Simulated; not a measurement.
# LuBr3: a trial structure relaxed, part 3 of 3

Where does this trial cell of LuBr3 go when cell and atoms are let free?

DFT PBE, scalar-relativistic, plane waves, PAW.

### 6 Changed: n_extra_bands 32

Contents of input.yaml:

```yaml
crystal:
  lattice:
    - [3.6187406093, 0.0, 0.0]
    - [0.0, 3.6187406093, 0.0]
    - [0.0, 0.0, 7.7841867242]
  atoms:
    - { symbol: Lu, position: [0.0, 0.0, 0.0] }
    - { symbol: Br, position: [0.5, 0.5, 0.7959540341] }
    - { symbol: Br, position: [0.0, 0.0, 0.5] }
    - { symbol: Br, position: [0.5, 0.5, 0.2040459659] }
basis:
  ecutwfc: 420
kpoints:
  mp_grid: { grid: [14, 14, 6] }
hamiltonian:
  xc: pbe
scf:
  occupations: { method: gaussian, width: 0.1 }
  n_extra_bands: 32
output:
  forces: true
  eigenvalues: true
  stress: true
```

Launch:

```console
dft run input.yaml --threads 1 --pin off --max-ram 2560MiB --backend cpu --events-out ev --progress --plain --runs-dir out
```

Standard output, cut to the lines that bear on the results:

```text
Warning: RAYON_NUM_THREADS=1 ignored (pool sized by the plan → 1); use --threads N
scf.n_extra_bands = 32 over 23 filled bands (N_el = 46.0): the run solves 55 bands
[...]
Pseudopotentials: kind: paw
Pseudopotential: Lu, paw, valence charge 25, recommended cutoff 420 eV (normal), Lu.paw
Pseudopotential: Br, paw, valence charge 7, recommended cutoff 420 eV (normal), Br.paw
Functional definition: PBE
[...]
Crystal: 4 atoms, lattice volume = 101.936 Å³
[...]
--- Forces (eV/Å), atoms counted from 1 ---
  atom   1  Lu    -0.00000000    -0.00000000     0.00000000
  atom   2  Br    -0.00000000     0.00000000    -0.00296864
  atom   3  Br    -0.00000000     0.00000000     0.00000000
  atom   4  Br    -0.00000000     0.00000000     0.00296864
[...]
--- Stress (GPa, compression-positive) ---
       -0.004149       0.000000       0.000000
        0.000000      -0.004149       0.000000
        0.000000       0.000000      -0.002676
  P = ⅓ Tr σ = -0.0037 GPa (-0.037 kbar)
--- Band table (eV; the first three rows and the last of 144) ---
[...]
```

Run time: 73 s. Hardware: 1 thread of Intel Xeon at 2.50GHz (Skylake/Cascade Lake), shared host; peak memory 0.79 GiB.

| run | ending | energy change | pressure (GPa) | gap (eV) | force (eV/Å) | cycles | time |
| --- | --- | --- | --- | --- | --- | --- | --- |
| step 5 | converged | 0 | 0.0 | 0.00 | 0.00 | - | 9.3 min |
| variant | converged | 0.0 meV/atom | 0.0 | 0.00 | 0.00 | 10 | 73 s |

The changed band count doesn't alter the result here (within 0.5 meV/atom).

### 7 Outcome

What follows sums up all 3 parts. Changes of volume or cell count from the first structure of part 1.

```
                              quantity                                                                      value
symmetry at the end (tolerance 0.05 Å)                                               space group P4/mmm (No. 123)
                     conventional cell  a = 3.619 Å, b = 3.619 Å, c = 7.784 Å, α = 90.00°, β = 90.00°, γ = 90.00°
                                volume                                                              25.48 Å³/atom
              energy over the elements                                                              -1.04 eV/atom
                       gap on the mesh                                                               none (metal)
```

The space group P4/mmm (No. 123) is kept, and the volume per atom shrinks by 35.6 % from the first guess. It lies below the elements, which doesn't yet make it stable: competing phases were not computed in this session. No finished test with a distortion of lower symmetry is shown, so the end may be a saddle point. Spin-orbit coupling is left out for Lu. 
